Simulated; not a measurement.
# Mg3Ti: magnetic states, part 3 of 4

Aim, for Mg3Ti: make a base run at the listed cell, then find which magnetic order is lowest.

DFT PBE, scalar-relativistic, plane waves, PAW.

## Step 7: Magnetic start: antiferromagnetic, doubled cell, propagation vector (0, 0, 1/2)

input.yaml

```yaml
crystal:
  lattice:
    - [3.067404, 0.0, 0.0]
    - [0.0, 5.049574, 0.0]
    - [0.0, 0.0, 10.949274]
  atoms:
    - { symbol: Mg, position: [0.0, 0.0, 0.3318725] }
    - { symbol: Mg, position: [0.0, 0.5, 0.1615015] }
    - { symbol: Mg, position: [0.5, 0.5, 0.4229785] }
    - { symbol: Ti, position: [0.5, 0.0, 0.0836475], spin: 1.0 }
    - { symbol: Mg, position: [0.0, 0.0, 0.8318725] }
    - { symbol: Mg, position: [0.0, 0.5, 0.6615015] }
    - { symbol: Mg, position: [0.5, 0.5, 0.9229785] }
    - { symbol: Ti, position: [0.5, 0.0, 0.5836475], spin: -1.0 }
basis:
  ecutwfc: 420
kpoints:
  mp_grid: { grid: [14, 8, 4] }
hamiltonian:
  xc: pbe
scf:
  occupations: { method: gaussian, width: 0.1 }
  lower_state_search: "off"
output:
  forces: true
  stress: true
  eigenvalues: true
  populations: true
magnetization:
  spin_polarized: true
```

On the command line:

```sh
dft run input.yaml --threads 1 --pin off --max-ram 2560MiB --backend cpu --events-out ev --progress --plain --runs-dir out
```

What it wrote:

```text
[... 48 lines left out ...]
SCF 1 converged in 15 iterations: F = -16540.722712 eV  dr2 = 7.87e-9
SCF converged after 15 iterations
Magnetization: -0.0000 μB (42.0000 up, 42.0000 down)
Absolute magnetization: 2.9197 μB (∫|ρ↑−ρ↓|, with the PAW one-centre terms)
Spin contamination: 1.1565 ħ² per cell (⟨S²⟩ above its minimum at these occupations)
Per-site moments (μB) at R_I (Å): [(-0.003301641237525817, 1.26530415), (0.01661149500319611, 1.2493355555680772), (-0.010664888781643964, 1.2493355555680772), (1.033174364008111, 1.26530415), (0.003300886526175103, 1.26530415), (-0.016613504539944247, 1.2493355555680772), (0.010663848295409678, 1.2493355555680772), (-1.0331902833545827, 1.26530415)]
Free energy (F): -16540.722712 eV
Harris-Foulkes:  -16540.722712 eV  (|F-HF|=5.60e-9)
Internal energy: -16540.679528 eV  (E = F + TS)
E sigma→0 (E₀):  -16540.701120 eV
Entropy (-TS):   -0.043184 eV (-5.398 meV/atom)
Fermi energy:    7.170317 eV
--- Per-component energies (eV) ---
  E_band       = -2491.709974
  E_kinetic    = 990.874422
  E_local      = -11447.382360  (includes V_loc(G=0)·N_el)
  E_nonlocal   = 593.678732
  E_hartree    = 4171.016152
  E_xc         = -364.364148
  E_vxc        = -462.305328  (∫ρ·V_xc dr)
  E_paw        = -3849.453368  (= ΣΔE_a)
  E_vpaw       = -508.607881  (= ΣTr[D̂ρ^β])
  E_aug_tail   = 0.000225  (compensation charges beyond the density's cutoff)
  E_ewald      = -6635.049184
  E_smearing   = -0.043184  (= −TS)
  E_closure    = 0.000000  (closes the sum)
  Σ components = -16540.722712   (vs F -16540.722712, Δ=0.00e0)
--- Forces (eV/Å), atoms counted from 1 ---
  atom   1  Mg     0.00000000     0.00000000    -0.02687542
  atom   2  Mg     0.00000000     0.00000000     0.03825898
  atom   3  Mg     0.00000000     0.00000000     0.05114039
  atom   4  Ti     0.00000000     0.00000000    -0.06256571
  atom   5  Mg     0.00000000     0.00000000    -0.02683679
  atom   6  Mg     0.00000000     0.00000000     0.03827466
  atom   7  Mg     0.00000000     0.00000000     0.05115713
  atom   8  Ti     0.00000000     0.00000000    -0.06256510
  max |Σ_I F_I| component: 1.19e-5 eV/Å
--- Stress (GPa, compression-positive) ---
        0.306386       0.000000       0.000000
        0.000000      -0.305609       0.000000
        0.000000       0.000000       0.054567
  P = ⅓ Tr σ = 0.0184 GPa (0.184 kbar)
--- Band table (eV; the first three rows and the last of 240) ---
  k-point 0 ↑: bands = ["-68.5962", "-68.5951", "-68.1655", "-68.1649", "-68.1521", "-68.1516", "-50.1899", "-49.3108", "-35.3541", "-35.3533", "-35.3515", "-35.3508", "-35.3349", "-35.3305", "-34.9445", "-34.9413", "-34.9276", "-34.9275", "-34.9082", "-34.9080", "-34.9043", "-34.9042", "-34.8945", "-34.8900", "-34.8708", "-34.8696", "-26.4889", "-26.4768", "-26.2747", "-25.6402", "-25.6333", "-25.3266", "0.4388", "1.5893", "1.8662", "4.6704", "5.4621", "5.6481", "5.9575", "6.0218", "6.4353", "6.9624", "7.1646", "7.4528", "7.6598", "7.9524", "8.6991", "8.7348", "9.2883", "9.3535", "9.4725", "9.8921"]
  k-point 1 ↑: bands = ["-68.5962", "-68.5951", "-68.1655", "-68.1649", "-68.1521", "-68.1516", "-50.1899", "-49.3108", "-35.3541", "-35.3532", "-35.3515", "-35.3508", "-35.3349", "-35.3305", "-34.9445", "-34.9414", "-34.9276", "-34.9275", "-34.9082", "-34.9080", "-34.9043", "-34.9042", "-34.8945", "-34.8900", "-34.8708", "-34.8696", "-26.4889", "-26.4768", "-26.2747", "-25.6402", "-25.6333", "-25.3266", "0.5172", "1.1660", "2.4292", "4.0921", "5.4944", "5.9531", "5.9799", "6.0271", "6.3934", "7.0884", "7.1851", "7.4170", "7.8090", "7.9801", "8.6991", "8.7349", "9.2882", "9.3535", "9.6142", "9.8184"]
  k-point 2 ↑: bands = ["-68.5962", "-68.5951", "-68.1655", "-68.1649", "-68.1521", "-68.1516", "-50.1899", "-49.3108", "-35.3541", "-35.3532", "-35.3515", "-35.3508", "-35.3349", "-35.3305", "-34.9445", "-34.9414", "-34.9276", "-34.9275", "-34.9081", "-34.9080", "-34.9043", "-34.9042", "-34.8945", "-34.8900", "-34.8708", "-34.8696", "-26.4889", "-26.4768", "-26.2747", "-25.6402", "-25.6333", "-25.3266", "0.6973", "0.8341", "3.1700", "3.2859", "5.5251", "5.9491", "6.0318", "6.1131", "6.3497", "7.2134", "7.3335", "7.3740", "7.9150", "8.0558", "8.6991", "8.7350", "9.2881", "9.3535", "9.6818", "9.9314"]
  k-point 119 ↓: bands = ["-68.5945", "-68.5934", "-68.1638", "-68.1631", "-68.1504", "-68.1499", "-50.1689", "-49.2908", "-35.3807", "-35.3771", "-35.3506", "-35.3489", "-35.3322", "-35.3278", "-34.9434", "-34.9406", "-34.9345", "-34.9344", "-34.9307", "-34.9307", "-34.9229", "-34.9224", "-34.8942", "-34.8899", "-34.8671", "-34.8661", "-26.4846", "-26.4671", "-26.4556", "-25.6191", "-25.6111", "-25.5258", "4.9773", "5.1921", "5.7746", "5.7767", "5.8544", "5.9157", "5.9476", "6.0753", "6.9702", "7.0968", "7.1232", "7.1517", "7.3191", "7.4662", "7.5180", "8.3777", "8.5966", "9.0091", "9.4114", "9.6800"]
--- Löwdin populations: 8 sites ---
  site symbol       q [e]    m [muB]
     0     Mg      9.2846     0.0008
     1     Mg      9.3012    -0.0238
     2     Mg      9.3465     0.0044
     3     Ti     12.4463     1.3288
     4     Mg      9.2846    -0.0008
     5     Mg      9.3012     0.0238
     6     Mg      9.3465    -0.0044
     7     Ti     12.4462    -1.3288
  spilling = 0.038604 (of n_electrons = 84.000000)
```

It took 4.5 min on 1 thread of Arm Neoverse V2, shared host; peak memory 1.4 GiB.

This run gives -2067.5876 eV/atom at zero smearing, pressure 0.02 GPa, largest force 0.063 eV/Å and no gap on the mesh. Site moments in spheres: Ti +1.03, Ti -1.03 μB; cell moment 0.00 μB.

## Step 8: Start: antiferromagnetic, doubled cell, propagation vector (0, 1/2, 0)

input.yaml

```yaml
crystal:
  lattice:
    - [3.067404, 0.0, 0.0]
    - [0.0, 10.099148, 0.0]
    - [0.0, 0.0, 5.474637]
  atoms:
    - { symbol: Mg, position: [0.0, 0.0, 0.663745] }
    - { symbol: Mg, position: [0.0, 0.25, 0.323003] }
    - { symbol: Mg, position: [0.5, 0.25, 0.845957] }
    - { symbol: Ti, position: [0.5, 0.0, 0.167295], spin: 1.0 }
    - { symbol: Mg, position: [0.0, 0.5, 0.663745] }
    - { symbol: Mg, position: [0.0, 0.75, 0.323003] }
    - { symbol: Mg, position: [0.5, 0.75, 0.845957] }
    - { symbol: Ti, position: [0.5, 0.5, 0.167295], spin: -1.0 }
basis:
  ecutwfc: 420
kpoints:
  mp_grid: { grid: [14, 4, 8] }
hamiltonian:
  xc: pbe
scf:
  occupations: { method: gaussian, width: 0.1 }
  lower_state_search: "off"
output:
  forces: true
  stress: true
  eigenvalues: true
  populations: true
magnetization:
  spin_polarized: true
```

On the command line:

```sh
dft run input.yaml --threads 1 --pin off --max-ram 2560MiB --backend cpu --events-out ev --progress --plain --runs-dir out
```

What it wrote:

```text
[... 44 lines left out ...]
SCF 1 converged in 13 iterations: F = -16540.738320 eV  dr2 = 3.50e-9
SCF converged after 13 iterations
Magnetization: 0.0000 μB (42.0000 up, 42.0000 down)
Absolute magnetization: 2.9343 μB (∫|ρ↑−ρ↓|, with the PAW one-centre terms)
Spin contamination: 1.1304 ħ² per cell (⟨S²⟩ above its minimum at these occupations)
Per-site moments (μB) at R_I (Å): [(0.021781314870355797, 1.26530415), (-7.36680105222581e-17, 1.2493355555680772), (-3.3866780190906394e-17, 1.2493355555680772), (1.0263615792477685, 1.26530415), (-0.02178131487035582, 1.26530415), (5.784329763284493e-17, 1.2493355555680772), (7.104922287736422e-18, 1.2493355555680772), (-1.0263615792477685, 1.26530415)]
Free energy (F): -16540.738320 eV
Harris-Foulkes:  -16540.738320 eV  (|F-HF|=1.87e-9)
Internal energy: -16540.695189 eV  (E = F + TS)
E sigma→0 (E₀):  -16540.716754 eV
Entropy (-TS):   -0.043131 eV (-5.391 meV/atom)
Fermi energy:    7.180350 eV
--- Per-component energies (eV) ---
  E_band       = -2491.957100
  E_kinetic    = 990.789012
  E_local      = -11447.030294  (includes V_loc(G=0)·N_el)
  E_nonlocal   = 593.615314
  E_hartree    = 4170.760405
  E_xc         = -364.355185
  E_vxc        = -462.289818  (∫ρ·V_xc dr)
  E_paw        = -3849.425482  (= ΣΔE_a)
  E_vpaw       = -508.561920  (= ΣTr[D̂ρ^β])
  E_aug_tail   = 0.000225  (compensation charges beyond the density's cutoff)
  E_ewald      = -6635.049184
  E_smearing   = -0.043131  (= −TS)
  E_closure    = -0.000000  (closes the sum)
  Σ components = -16540.738320   (vs F -16540.738320, Δ=0.00e0)
--- Forces (eV/Å), atoms counted from 1 ---
  atom   1  Mg     0.00000000     0.00000000    -0.02484477
  atom   2  Mg     0.00000000    -0.00000000     0.02205928
  atom   3  Mg     0.00000000    -0.00000000     0.05872095
  atom   4  Ti     0.00000000     0.00000000    -0.05594032
  atom   5  Mg     0.00000000     0.00000000    -0.02484477
  atom   6  Mg     0.00000000     0.00000000     0.02205928
  atom   7  Mg     0.00000000     0.00000000     0.05872095
  atom   8  Ti     0.00000000     0.00000000    -0.05594032
  max |Σ_I F_I| component: 9.71e-6 eV/Å
--- Stress (GPa, compression-positive) ---
        0.336386       0.000000       0.000000
        0.000000      -0.526110       0.000000
        0.000000       0.000000       0.202906
  P = ⅓ Tr σ = 0.0044 GPa (0.044 kbar)
--- Band table (eV; the first three rows and the last of 240) ---
  k-point 0 ↑: bands = ["-68.5891", "-68.5891", "-68.1691", "-68.1668", "-68.1615", "-68.1615", "-50.1962", "-49.3203", "-35.3471", "-35.3470", "-35.3465", "-35.3464", "-35.3247", "-35.3244", "-34.9461", "-34.9413", "-34.9397", "-34.9351", "-34.9231", "-34.9186", "-34.9058", "-34.9058", "-34.8939", "-34.8875", "-34.8866", "-34.8812", "-26.5011", "-26.4913", "-26.2652", "-25.6357", "-25.6327", "-25.3580", "0.4404", "1.7625", "2.1468", "4.6580", "5.4534", "5.6922", "5.7357", "6.0119", "6.3263", "6.3924", "6.8875", "7.1661", "7.2561", "7.8770", "8.7166", "8.7297", "9.2679", "9.3023", "9.7378", "9.8838"]
  k-point 1 ↑: bands = ["-68.5891", "-68.5891", "-68.1691", "-68.1668", "-68.1615", "-68.1615", "-50.1962", "-49.3203", "-35.3471", "-35.3469", "-35.3464", "-35.3464", "-35.3247", "-35.3244", "-34.9462", "-34.9413", "-34.9398", "-34.9350", "-34.9231", "-34.9186", "-34.9058", "-34.9058", "-34.8939", "-34.8875", "-34.8866", "-34.8812", "-26.5012", "-26.4913", "-26.2652", "-25.6358", "-25.6327", "-25.3581", "0.5213", "1.8338", "2.2282", "4.0819", "5.1030", "5.5083", "5.7155", "6.0094", "6.2850", "6.9302", "7.1026", "7.2724", "7.3555", "7.9418", "8.7172", "8.7273", "9.2686", "9.2994", "9.8133", "9.9923"]
  k-point 2 ↑: bands = ["-68.5891", "-68.5891", "-68.1691", "-68.1668", "-68.1615", "-68.1615", "-50.1962", "-49.3203", "-35.3469", "-35.3467", "-35.3464", "-35.3464", "-35.3247", "-35.3244", "-34.9464", "-34.9413", "-34.9400", "-34.9350", "-34.9231", "-34.9186", "-34.9059", "-34.9058", "-34.8938", "-34.8874", "-34.8866", "-34.8812", "-26.5014", "-26.4913", "-26.2652", "-25.6360", "-25.6327", "-25.3581", "0.7621", "2.0463", "2.4668", "3.2242", "4.2878", "4.9359", "5.7902", "5.9939", "6.4692", "7.2288", "7.4404", "7.5457", "7.7322", "8.0579", "8.7186", "8.7216", "9.2703", "9.2924", "9.8712", "9.9663"]
  k-point 119 ↓: bands = ["-68.5874", "-68.5874", "-68.1674", "-68.1651", "-68.1598", "-68.1598", "-50.1753", "-49.3002", "-35.3729", "-35.3729", "-35.3442", "-35.3442", "-35.3219", "-35.3219", "-34.9496", "-34.9450", "-34.9433", "-34.9409", "-34.9351", "-34.9339", "-34.9322", "-34.9322", "-34.8906", "-34.8872", "-34.8820", "-34.8792", "-26.4797", "-26.4748", "-26.4696", "-25.6139", "-25.6105", "-25.5574", "5.0355", "5.1780", "5.5646", "5.6016", "5.7030", "5.7216", "5.7754", "5.9186", "7.0184", "7.0243", "7.1980", "7.2859", "7.3828", "7.5744", "7.6044", "8.2907", "8.8973", "9.2960", "9.7330", "9.9943"]
--- Löwdin populations: 8 sites ---
  site symbol       q [e]    m [muB]
     0     Mg      9.2845    -0.0118
     1     Mg      9.2999     0.0000
     2     Mg      9.3473    -0.0000
     3     Ti     12.4409     1.3261
     4     Mg      9.2845     0.0118
     5     Mg      9.2999     0.0000
     6     Mg      9.3473    -0.0000
     7     Ti     12.4409    -1.3261
  spilling = 0.038747 (of n_electrons = 84.000000)
```

Wall time 1.8 min (1 thread of Arm Neoverse V2, shared host); peak memory 1.2 GiB.

Read-out: -2067.5896 eV/atom at zero smearing, pressure 0.00 GPa, largest force 0.059 eV/Å and no gap on the mesh. Site moments in spheres: Ti +1.03, Ti -1.03 μB; cell moment 0.00 μB.

[end of part 3 of 4]
